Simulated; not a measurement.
# CH₄O₂Sn: single points with varied inputs

Aim: run CH₄O₂Sn under a spread of inputs, and see what each costs and gives.

Computed with an electronic-structure code, Gaussian basis. Level: the settings change from run to run.

### Step 1. The geometry

The geometry comes from an earlier relaxation with PBE0-D4 in a triple-zeta def2 set; it is a stationary point, not always the lowest conformer. Sn takes a core potential in def2 sets; no spin-orbit term is included.

SMILES `O=[CH][SnH2][OH]`, 8 atoms, charge 0, spin multiplicity 1.

Atoms are counted from 1 here; the program's logs count them from 0.

Bond lengths: O1–C2 1.200 Å, C2–Sn3 2.210 Å, C2–H5 1.114 Å, Sn3–O4 1.961 Å, Sn3–H6 1.708 Å, Sn3–H7 1.708 Å, O4–H8 0.963 Å. Angles: O1–C2–Sn3 116.9°, O1–C2–H5 120.0°, Sn3–C2–H5 123.1°, C2–Sn3–O4 99.2°, C2–Sn3–H6 114.0°, C2–Sn3–H7 113.9°, O4–Sn3–H6 108.4°, O4–Sn3–H7 108.4°, H6–Sn3–H7 111.9°, Sn3–O4–H8 109.3°.

### Step 2. revPBE0/STO-3G

Options: atoms shaken by 0.08 Å, high accuracy.

The input, in.yaml:

```yaml
crystal:
  periodic: [false, false, false]
  atoms:
    - {symbol: O, position_ang: [-0.954996, -0.097471, -1.781758]}
    - {symbol: C, position_ang: [-0.513920, 0.584003, -1.209159]}
    - {symbol: Sn, position_ang: [0.637539, 0.090409, 0.889029]}
    - {symbol: O, position_ang: [-0.212936, -1.757428, 0.957976]}
    - {symbol: H, position_ang: [-0.392144, 1.500843, -1.695245]}
    - {symbol: H, position_ang: [-0.060767, 1.165443, 2.090837]}
    - {symbol: H, position_ang: [2.408516, 0.173436, 0.648170]}
    - {symbol: H, position_ang: [-0.692266, -1.910020, 0.309589]}
basis:
  gaussian: {orbitals: STO-3G}
hamiltonian: {xc: {name: revPBE0}}
accuracy: high
output: {forces: true}
```

The run is started by

```console
> dft run in.yaml --threads 2 --pin off --events-out ev --progress --plain --max-ram 4352MiB
```

Output:

```text
Functional definition: revPBE0
  name "revPBE0"
  cite "Zhang & Yang, Phys. Rev. Lett. 80, 890 (1998) doi:10.1103/PhysRevLett.80.890"
  cite "Adamo & Barone, J. Chem. Phys. 110, 6158 (1999) doi:10.1063/1.478522"
  cite "Perdew, Burke & Ernzerhof, Phys. Rev. Lett. 77, 3865 (1996) doi:10.1103/PhysRevLett.77.3865"
  parameter a = 0.25
  parameter kappa = 1.245
  parameter beta = 0.06672455060314922
  exchange = (1 - a)*pbe_x(kappa = kappa, mu = beta*pi^2/3) + a*exact_x
  correlation = pbe_c(beta = beta)
907 factors; integrals over basis functions are off by at most 5.3e-9 eV
mean field evaluation 1: about -167436.4969 eV, gradient 2.6e1 eV
mean field evaluation 2: about -167434.6032 eV, gradient 3.9e1 eV
mean field evaluation 4: about -167438.8416 eV, gradient 8.6e-1 eV
mean field evaluation 8: about -167438.7643 eV, gradient 2.3e-2 eV
mean field evaluation 16: about -167438.7643 eV, gradient 1.3e-6 eV
mean field -167438.76427031 eV, -6153.2610928631 hartree, gradient 9.0e-8 eV, S^2 0.000000; 0 other end points of the search recorded, 0 dependent functions left out
the calculation of the forces begins
reference -167438.76427234 eV, -6153.2610929379 hartree; 38, 38 occupied and 8, 8 virtual orbitals, 907 factors
Total energy: -167438.76427234 eV, -6153.2610929379 hartree
Atom 0 at    -0.954996    -0.097471    -1.781758 Å, force   -23.827432   -37.578873   -28.595815 eV/Å
Atom 1 at    -0.513920     0.584003    -1.209159 Å, force    23.597909    31.655500    30.176138 eV/Å
Atom 2 at     0.637539     0.090409     0.889029 Å, force    -1.377153     0.221934    -1.649041 eV/Å
Atom 3 at    -0.212936    -1.757428     0.957976 Å, force    11.861486     3.997841    15.704456 eV/Å
Atom 4 at    -0.392144     1.500843    -1.695245 Å, force     1.280351     5.687360    -0.439158 eV/Å
Atom 5 at    -0.060767     1.165443     2.090837 Å, force     0.954737    -1.211998    -0.859892 eV/Å
Atom 6 at     2.408516     0.173436     0.648170 Å, force    -2.011900    -0.270771     0.574978 eV/Å
Atom 7 at    -0.692266    -1.910020     0.309589 Å, force   -10.477999    -2.500993   -14.911667 eV/Å
Dipole moment:     0.143820     0.291877    -0.027414 e Å
```

Wall time 2.7 s (2 threads of Arm Neoverse V2, shared host).

Largest force 52.893 eV/Å, dipole 1.57 D.

### Step 3. r2SCAN50/def2-SVPD

Options: multiplicity 3, restricted open-shell orbitals, a grid of angular degree 47, high accuracy, the search for lower states set to full.

The input, in.yaml:

```yaml
crystal:
  periodic: [false, false, false]
  atoms:
    - {symbol: O, position_ang: [-1.118086, -0.241498, -1.690175]}
    - {symbol: C, position_ang: [-0.442750, 0.628498, -1.214227]}
    - {symbol: Sn, position_ang: [0.540182, 0.187120, 0.714882]}
    - {symbol: O, position_ang: [-0.114082, -1.641133, 0.989513]}
    - {symbol: H, position_ang: [-0.335364, 1.602649, -1.743328]}
    - {symbol: H, position_ang: [-0.007183, 1.156090, 2.009943]}
    - {symbol: H, position_ang: [2.245053, 0.143555, 0.628957]}
    - {symbol: H, position_ang: [-0.675670, -1.892482, 0.248536]}
basis:
  gaussian: {orbitals: def2-SVPD, final_grid: {core_spheres: 20, valence_spheres: 16, degree: 47}}
magnetization: {spin_polarized: false, initial_magnetization: 2}
hamiltonian: {xc: {name: r2SCAN50}}
accuracy: high
scf: {lower_state_search: full}
output: {forces: true}
```

The command is unchanged.

Output:

```text
Functional definition: r2SCAN50
  name "r2SCAN50"
  cite "Bursch, Neugebauer, Ehlert & Grimme, J. Chem. Phys. 156, 134105 (2022) doi:10.1063/5.0086040"
  cite "Furness, Kaplan, Ning, Perdew & Sun, J. Phys. Chem. Lett. 11, 8208 (2020) doi:10.1021/acs.jpclett.0c02405"
  cite "Furness, Kaplan, Ning, Perdew & Sun, J. Phys. Chem. Lett. 11, 9248 (2020) doi:10.1021/acs.jpclett.0c03077"
  parent r2scan
  parameter a = 0.5
  parameter k0 = 0.174
  parameter k1 = 0.065
  parameter a1 = 4.9479
  exchange = (1 - a)*r2scan_x(k0 = k0, k1 = k1, a1 = a1) + a*exact_x
  correlation = r2scan_c
2805 factors; integrals over basis functions are off by at most 3.1e-9 eV
mean field evaluation 1: about -11010.1201 eV, gradient 5.5e1 eV
mean field evaluation 2: about -11010.1819 eV, gradient 5.5e1 eV
mean field evaluation 4: about -11016.1932 eV, gradient 1.1e1 eV
mean field evaluation 8: about -11016.5760 eV, gradient 1.2e0 eV
mean field evaluation 16: about -11016.5966 eV, gradient 1.8e-3 eV
mean field evaluation 32: about -10879.0585 eV, gradient 1.5e2 eV
mean field evaluation 64: about -10881.3123 eV, gradient 1.6e2 eV
mean field evaluation 96: about -11016.5966 eV, gradient 1.0e-6 eV
mean field evaluation 128: about -11016.5966 eV, gradient 1.0e-6 eV
mean field evaluation 160: about -11016.5966 eV, gradient 3.7e-6 eV
mean field evaluation 192: about -11016.5966 eV, gradient 4.9e-6 eV
mean field evaluation 224: about -11016.5966 eV, gradient 1.3e-5 eV
mean field -11016.59664001 eV, -404.8524592029 hartree, gradient 7.1e-8 eV, S^2 2.000000; 5 other end points of the search recorded, 0 dependent functions left out
the calculation of the forces begins
reference -11016.59664332 eV, -404.8524593246 hartree; 25, 23 occupied and 105, 107 virtual orbitals, 2805 factors
Total energy: -11016.59664332 eV, -404.8524593246 hartree
Atom 0 at    -1.118086    -0.241498    -1.690175 Å, force    -2.354019    -3.262726    -1.494523 eV/Å
Atom 1 at    -0.442750     0.628498    -1.214227 Å, force     2.596200     3.724619     1.557576 eV/Å
Atom 2 at     0.540182     0.187120     0.714882 Å, force    -0.068395     0.184242    -0.247472 eV/Å
Atom 3 at    -0.114082    -1.641133     0.989513 Å, force    -0.412107    -0.147863    -0.572114 eV/Å
Atom 4 at    -0.335364     1.602649    -1.743328 Å, force     0.117629    -0.467253     0.530938 eV/Å
Atom 5 at    -0.007183     1.156090     2.009943 Å, force    -0.009890    -0.028893    -0.221768 eV/Å
Atom 6 at     2.245053     0.143555     0.628957 Å, force    -0.185200     0.048940    -0.112143 eV/Å
Atom 7 at    -0.675670    -1.892482     0.248536 Å, force     0.315781    -0.051066     0.559506 eV/Å
Dipole moment:     0.236389     0.548124    -0.015063 e Å
```

It took 73 s on 2 threads of Arm Neoverse V2, shared host; peak memory 0.81 GiB.

Largest force 4.800 eV/Å, dipole 2.87 D.

### Step 4. PBE0-DH/x2c-TZVPPall

Edit in.yaml of step 3 so:

```diff
@@ -12,7 +12,4 @@
 basis:
-  gaussian: {orbitals: def2-SVPD, final_grid: {core_spheres: 20, valence_spheres: 16, degree: 47}}
-magnetization: {spin_polarized: false, initial_magnetization: 2}
-hamiltonian: {xc: {name: r2SCAN50}}
-accuracy: high
-scf: {lower_state_search: full}
+  gaussian: {orbitals: x2c-TZVPPall}
+hamiltonian: {xc: {name: PBE0-DH}}
 output: {forces: true}
```

Same command.

Output:

```text
Functional definition: PBE0-DH
  name "PBE0-DH"
  cite "Brémond & Adamo, J. Chem. Phys. 135, 024106 (2011) doi:10.1063/1.3604569"
  cite "Perdew, Burke & Ernzerhof, Phys. Rev. Lett. 77, 3865 (1996) doi:10.1103/PhysRevLett.77.3865"
  parameter a = 1/2
  parameter c = 1/8
  exchange = (1 - a)*pbe_x + a*exact_x
  correlation = (1 - c)*pbe_c + c*(mp2_os + mp2_ss)
1478 factors; integrals over basis functions are off by at most 1.3e-3 eV
mean field evaluation 1: about -173245.2041 eV, gradient 6.1e1 eV
mean field evaluation 2: about -173245.2507 eV, gradient 6.1e1 eV
mean field evaluation 4: about -173251.4294 eV, gradient 7.3e0 eV
mean field evaluation 8: about -173251.5523 eV, gradient 1.1e0 eV
mean field evaluation 16: about -173251.5545 eV, gradient 4.0e-4 eV
mean field -173251.55451045 eV, -6366.8771941374 hartree, gradient 2.3e-6 eV, S^2 0.000000; 0 other end points of the search recorded, 0 dependent functions left out
21 core orbitals not correlated: weight in the atoms' cores, before any rotation towards them, 1.000 or more for the frozen orbitals, at most 0.000 for the correlated occupied ones
reference -173251.55452976 eV, -6366.8771948473 hartree; 17, 17 occupied and 171, 171 virtual orbitals, 1478 factors
second order -32.51882921 eV of doubles, -0.00000000 eV of singles
the calculation of the forces begins
Total energy: -173255.61938342 eV, -6367.0265754638 hartree
Relativity: scalar
Atom 0 at    -1.118086    -0.241498    -1.690175 Å, force     0.107866     0.143487     0.073952 eV/Å
Atom 1 at    -0.442750     0.628498    -1.214227 Å, force    -0.000666     0.015196    -0.011994 eV/Å
Atom 2 at     0.540182     0.187120     0.714882 Å, force    -0.056369    -0.099758    -0.018783 eV/Å
Atom 3 at    -0.114082    -1.641133     0.989513 Å, force    -0.123087     0.079313    -0.262762 eV/Å
Atom 4 at    -0.335364     1.602649    -1.743328 Å, force    -0.029017    -0.173811     0.077104 eV/Å
Atom 5 at    -0.007183     1.156090     2.009943 Å, force     0.034251    -0.063662    -0.099049 eV/Å
Atom 6 at     2.245053     0.143555     0.628957 Å, force    -0.122267     0.007087    -0.002786 eV/Å
Atom 7 at    -0.675670    -1.892482     0.248536 Å, force     0.189289     0.092149     0.244318 eV/Å
Dipole moment:     0.208105     0.595249    -0.095217 e Å
```

It took 25 s on 2 threads of Arm Neoverse V2, shared host; peak memory 0.71 GiB.

Largest force 0.323 eV/Å, dipole 3.06 D.

### Step 5. SPW92/ANO-RCC-VTZP

Set apart from the defaults: charge -1, multiplicity 2, atoms shaken by 0.15 Å.

The input, in.yaml:

```yaml
crystal:
  periodic: [false, false, false]
  atoms:
    - {symbol: O, position_ang: [-0.810326, -0.076210, -1.538906]}
    - {symbol: C, position_ang: [-0.489214, 0.691471, -1.263941]}
    - {symbol: Sn, position_ang: [0.403207, 0.252746, 0.593403]}
    - {symbol: O, position_ang: [0.033541, -1.346350, 1.132601]}
    - {symbol: H, position_ang: [-0.561406, 1.694351, -1.940040]}
    - {symbol: H, position_ang: [0.052652, 1.132225, 2.165232]}
    - {symbol: H, position_ang: [2.289737, 0.039671, 0.540226]}
    - {symbol: H, position_ang: [-0.823873, -1.856138, -0.067551]}
basis:
  gaussian: {orbitals: ANO-RCC-VTZP}
total_charge: -1
magnetization: {spin_polarized: true, initial_magnetization: 1}
hamiltonian: {xc: {name: SPW92}}
output: {forces: true}
```

Same command.

Output:

```text
Functional definition: SPW92
  name "SPW92"
  cite "Dirac, Proc. Camb. Phil. Soc. 26, 376 (1930) doi:10.1017/S0305004100016108"
  cite "Slater, Phys. Rev. 81, 385 (1951) doi:10.1103/PhysRev.81.385"
  cite "Perdew & Wang, Phys. Rev. B 45, 13244 (1992) doi:10.1103/PhysRevB.45.13244"
  exchange = slater_x
  correlation = pw_c
1513 factors; their error is unknown
mean field evaluation 1: about -173049.2068 eV, gradient 4.4e1 eV
mean field evaluation 2: about -172930.4475 eV, gradient 1.4e2 eV
mean field evaluation 4: about -173055.7076 eV, gradient 6.6e0 eV
mean field evaluation 8: about -173055.9329 eV, gradient 1.3e-1 eV
mean field evaluation 16: about -173055.8979 eV, gradient 4.4e-3 eV
mean field evaluation 32: about -173052.5507 eV, gradient 1.4e1 eV
mean field -173055.89790984 eV, -6359.6869466858 hartree, gradient 7.3e-6 eV, S^2 0.752686; 5 other end points of the search recorded, 0 dependent functions left out
the calculation of the forces begins
reference -173055.89796599 eV, -6359.6869487494 hartree; 39, 38 occupied and 175, 176 virtual orbitals, 1513 factors
Total energy: -173055.89796599 eV, -6359.6869487494 hartree
Relativity: scalar
Atom 0 at    -0.810326    -0.076210    -1.538906 Å, force   -32.201956   -74.611798   -28.581910 eV/Å
Atom 1 at    -0.489214     0.691471    -1.263941 Å, force    30.265145    73.405736    25.267149 eV/Å
Atom 2 at     0.403207     0.252746     0.593403 Å, force     4.390563     6.805956     1.977888 eV/Å
Atom 3 at     0.033541    -1.346350     1.132601 Å, force    -2.677836    -7.469149     1.033321 eV/Å
Atom 4 at    -0.561406     1.694351    -1.940040 Å, force     0.298942     1.015963     0.136116 eV/Å
Atom 5 at     0.052652     1.132225     2.165232 Å, force     0.217558     0.264681    -0.590812 eV/Å
Atom 6 at     2.289737     0.039671     0.540226 Å, force    -0.761798     0.625281    -0.185258 eV/Å
Atom 7 at    -0.823873    -1.856138    -0.067551 Å, force     0.469382    -0.036670     0.943505 eV/Å
Dipole moment:     0.094420     1.125905    -0.525458 e Å
```

It took 14 s on 2 threads of Arm Neoverse V2, shared host; peak memory 0.58 GiB.

Largest force 86.144 eV/Å, ⟨S²⟩ 0.753.

### Step 6. RPBE/x2c-TZVPPall

Set apart from the defaults: atoms shaken by 0.15 Å, D3(BJ) with three-body dispersion.

The input, in.yaml:

```yaml
crystal:
  periodic: [false, false, false]
  atoms:
    - {symbol: O, position_ang: [-0.975457, -0.409868, -1.591160]}
    - {symbol: C, position_ang: [-0.165415, 0.632087, -1.053488]}
    - {symbol: Sn, position_ang: [0.479158, 0.112988, 0.664935]}
    - {symbol: O, position_ang: [-0.176875, -1.687122, 0.796068]}
    - {symbol: H, position_ang: [-0.428282, 1.598992, -1.883948]}
    - {symbol: H, position_ang: [0.091699, 1.208757, 2.163208]}
    - {symbol: H, position_ang: [2.228656, 0.040158, 0.340485]}
    - {symbol: H, position_ang: [-0.957724, -1.764279, 0.281220]}
basis:
  gaussian: {orbitals: x2c-TZVPPall}
hamiltonian: {xc: {name: RPBE}, dispersion: d3bjatm}
```

The command is unchanged.

Output:

```text
Functional definition: RPBE
  name "RPBE"
  cite "Hammer, Hansen & Nørskov, Phys. Rev. B 59, 7413 (1999) doi:10.1103/PhysRevB.59.7413"
  cite "Perdew, Burke & Ernzerhof, Phys. Rev. Lett. 77, 3865 (1996) doi:10.1103/PhysRevLett.77.3865"
  parameter kappa = 0.804
  parameter beta = 0.06672455060314922
  exchange = rpbe_x(kappa = kappa, mu = beta*pi^2/3)
  correlation = pbe_c(beta = beta)
1286 factors; their error is unknown
mean field evaluation 1: about -173260.6701 eV, gradient 7.8e1 eV
mean field evaluation 2: about -173083.9583 eV, gradient 2.5e2 eV
mean field evaluation 4: about -173263.8307 eV, gradient 6.3e1 eV
mean field evaluation 8: about -173271.3958 eV, gradient 8.3e-1 eV
mean field evaluation 16: about -173271.3748 eV, gradient 5.0e-4 eV
mean field -173271.37481852 eV, -6367.6055770245 hartree, gradient 5.5e-5 eV, S^2 0.000000; 0 other end points of the search recorded, 0 dependent functions left out
reference -173271.37485659 eV, -6367.6055784235 hartree; 38, 38 occupied and 171, 171 virtual orbitals, 1286 factors
Total energy: -173272.41468621 eV, -6367.6437914572 hartree
Relativity: scalar
```

It took 3.2 s on 2 threads of Arm Neoverse V2, shared host.

### Step 7. HSE06/STO-3G

This run has finite nuclei, a point charge of -1.00 e beside it, D4 dispersion.

The input, in.yaml:

```yaml
crystal:
  periodic: [false, false, false]
  atoms:
    - {symbol: O, position_ang: [-1.118086, -0.241498, -1.690175]}
    - {symbol: C, position_ang: [-0.442750, 0.628498, -1.214227]}
    - {symbol: Sn, position_ang: [0.540182, 0.187120, 0.714882]}
    - {symbol: O, position_ang: [-0.114082, -1.641133, 0.989513]}
    - {symbol: H, position_ang: [-0.335364, 1.602649, -1.743328]}
    - {symbol: H, position_ang: [-0.007183, 1.156090, 2.009943]}
    - {symbol: H, position_ang: [2.245053, 0.143555, 0.628957]}
    - {symbol: H, position_ang: [-0.675670, -1.892482, 0.248536]}
basis:
  gaussian: {orbitals: STO-3G, nuclear_model: gaussian, point_charges: [{charge: -1.00, position_ang: [6.751, 0.981, 0.756]}]}
hamiltonian: {xc: {name: HSE06}, dispersion: d4}
output: {forces: true}
```

The command is unchanged.

Output:

```text
Functional definition: HSE06
  name "HSE06"
  cite "Heyd, Scuseria & Ernzerhof, J. Chem. Phys. 118, 8207 (2003) doi:10.1063/1.1564060"
  cite "Krukau, Vydrov, Izmaylov & Scuseria, J. Chem. Phys. 125, 224106 (2006) doi:10.1063/1.2404663"
  cite "Heyd & Scuseria, J. Chem. Phys. 120, 7274 (2004) doi:10.1063/1.1668634"
  cite "Ernzerhof & Perdew, J. Chem. Phys. 109, 3313 (1998) doi:10.1063/1.476928"
  cite "Perdew, Burke & Ernzerhof, Phys. Rev. Lett. 77, 3865 (1996) doi:10.1103/PhysRevLett.77.3865"
  parent pbe
  parameter a = 0.25
  parameter omega = 0.11/bohr
  # The whole range is PBE's own exchange, as in plane waves. The composition of these papers is wPBEh.
  exchange = pbe_x - a*pbe_x_sr(omega) + a*exact_x_sr(omega)
  correlation = pbe_c
637 factors; integrals over basis functions are off by at most 3.5e-5 eV
70 factors; integrals over basis functions are off by at most 1.9e-7 eV
mean field evaluation 1: about -167433.5836 eV, gradient 3.0e1 eV
mean field evaluation 2: about -167425.1709 eV, gradient 6.6e1 eV
mean field evaluation 4: about -167436.5307 eV, gradient 2.9e0 eV
mean field evaluation 8: about -167436.4749 eV, gradient 8.1e-2 eV
mean field -167436.47493860 eV, -6153.1769614747 hartree, gradient 8.7e-6 eV, S^2 0.000000; 0 other end points of the search recorded, 0 dependent functions left out
the calculation of the forces begins
reference -167436.47495803 eV, -6153.1769621888 hartree; 38, 38 occupied and 8, 8 virtual orbitals, 637 factors
Total energy: -167436.59223606 eV, -6153.1812720767 hartree
Atom 0 at    -1.118086    -0.241498    -1.690175 Å, force    -3.149950    -3.691221    -2.496065 eV/Å
Atom 1 at    -0.442750     0.628498    -1.214227 Å, force     3.073988     2.756709     3.194424 eV/Å
Atom 2 at     0.540182     0.187120     0.714882 Å, force     0.659293     0.675273     0.131601 eV/Å
Atom 3 at    -0.114082    -1.641133     0.989513 Å, force     1.820939     0.401535     2.908363 eV/Å
Atom 4 at    -0.335364     1.602649    -1.743328 Å, force     0.135148     0.677046    -0.312466 eV/Å
Atom 5 at    -0.007183     1.156090     2.009943 Å, force     0.308132    -0.599990    -0.848349 eV/Å
Atom 6 at     2.245053     0.143555     0.628957 Å, force    -1.110807     0.078873     0.060080 eV/Å
Atom 7 at    -0.675670    -1.892482     0.248536 Å, force    -1.712294    -0.308480    -2.632462 eV/Å
Dipole moment:     0.215688     0.368916    -0.029282 e Å
```

Run time: 1.4 s. Hardware: 2 threads of Arm Neoverse V2, shared host.

Largest force 5.457 eV/Å, dipole 2.06 D.

### Step 8. B97M-V/def2-mTZVP

Set apart from the defaults: relativity set to none, high accuracy, the search for lower states set to full.

Edit in.yaml of step 7 so:

```diff
@@ -12,4 +12,6 @@
 basis:
-  gaussian: {orbitals: STO-3G, nuclear_model: gaussian, point_charges: [{charge: -1.00, position_ang: [6.751, 0.981, 0.756]}]}
-hamiltonian: {xc: {name: HSE06}, dispersion: d4}
+  gaussian: {orbitals: def2-mTZVP}
+hamiltonian: {xc: {name: B97M-V}, pseudopotentials: {relativity: none}}
+accuracy: high
+scf: {lower_state_search: full}
 output: {forces: true}
```

Same command.

Output:

```text
Functional definition: B97M-V
  name "B97M-V"
  cite "Mardirossian & Head-Gordon, J. Chem. Phys. 142, 074111 (2015) doi:10.1063/1.4907719"
  cite "Becke, J. Chem. Phys. 107, 8554 (1997) doi:10.1063/1.475007"
  cite "Vydrov & Van Voorhis, J. Chem. Phys. 133, 244103 (2010) doi:10.1063/1.3521275"
  # Of w^i u^j: cxij and so on, Table III.
  parameter cx00 = 1.000
  parameter cx01 = 1.308
  parameter cx02 = 1.901
  parameter cx10 = 0.416
  parameter cx11 = 3.070
  parameter css00 = 1.000
  parameter css02 = -1.855
  parameter css10 = -5.668
  parameter css32 = -20.497
  parameter css42 = -20.364
  parameter cos00 = 1.000
  parameter cos01 = 1.573
  parameter cos03 = -6.298
  parameter cos10 = 2.535
  parameter cos32 = -6.427
  parameter b = 6.0
  parameter c = 0.01
  gx(w, u) = cx00 + cx01*u + cx02*u^2 + (cx10 + cx11*u)*w
  gss(w, u) = css00 + css02*u^2 + css10*w + (css32*w^3 + css42*w^4)*u^2
  gos(w, u) = cos00 + cos01*u + cos03*u^3 + cos10*w + cos32*w^3*u^2
  exchange = spin_sum(e_x_unif_s*gx(b97_w, b97_u_x))
  correlation = spin_sum(e_c_pw_mod_same_spin*gss(b97_w, b97_u_same))
      + integral(e_c_pw_mod_opposite_spin*gos(b97_w_opposite, b97_u_opposite)) + vv10(b, c)
2376 factors; integrals over basis functions are off by at most 3.7e-9 eV
mean field evaluation 1: about -11017.3807 eV, gradient 7.4e1 eV
mean field evaluation 2: about -11017.3769 eV, gradient 7.4e1 eV
mean field evaluation 4: about -11025.7674 eV, gradient 2.4e1 eV
mean field evaluation 8: about -11027.2986 eV, gradient 5.1e-1 eV
mean field evaluation 16: about -11027.2979 eV, gradient 1.5e-4 eV
mean field evaluation 32: about -10981.3012 eV, gradient 4.6e1 eV
mean field -11027.29785151 eV, -405.2457214722 hartree, gradient 5.8e-8 eV, S^2 0.000000; 2 other end points of the search recorded, 0 dependent functions left out
the calculation of the forces begins
reference -11027.29785895 eV, -405.2457217456 hartree; 24, 24 occupied and 91, 91 virtual orbitals, 2376 factors
Total energy: -11027.29785895 eV, -405.2457217456 hartree
Atom 0 at    -1.118086    -0.241498    -1.690175 Å, force    -0.273538    -0.333131    -0.205200 eV/Å
Atom 1 at    -0.442750     0.628498    -1.214227 Å, force     0.199430     0.377403     0.052727 eV/Å
Atom 2 at     0.540182     0.187120     0.714882 Å, force     0.021729     0.120939    -0.052628 eV/Å
Atom 3 at    -0.114082    -1.641133     0.989513 Å, force    -0.055021    -0.299020     0.130266 eV/Å
Atom 4 at    -0.335364     1.602649    -1.743328 Å, force    -0.027136     0.012176    -0.054314 eV/Å
Atom 5 at    -0.007183     1.156090     2.009943 Å, force    -0.057937     0.153368     0.206898 eV/Å
Atom 6 at     2.245053     0.143555     0.628957 Å, force     0.263966     0.009386     0.009696 eV/Å
Atom 7 at    -0.675670    -1.892482     0.248536 Å, force    -0.071493    -0.041120    -0.087445 eV/Å
Dipole moment:     0.177464     0.542315    -0.106595 e Å
```

Run time: 53 s. Hardware: 2 threads of Arm Neoverse V2, shared host; peak memory 0.62 GiB.

Largest force 0.477 eV/Å, dipole 2.79 D.

[end of part 1 of 2]
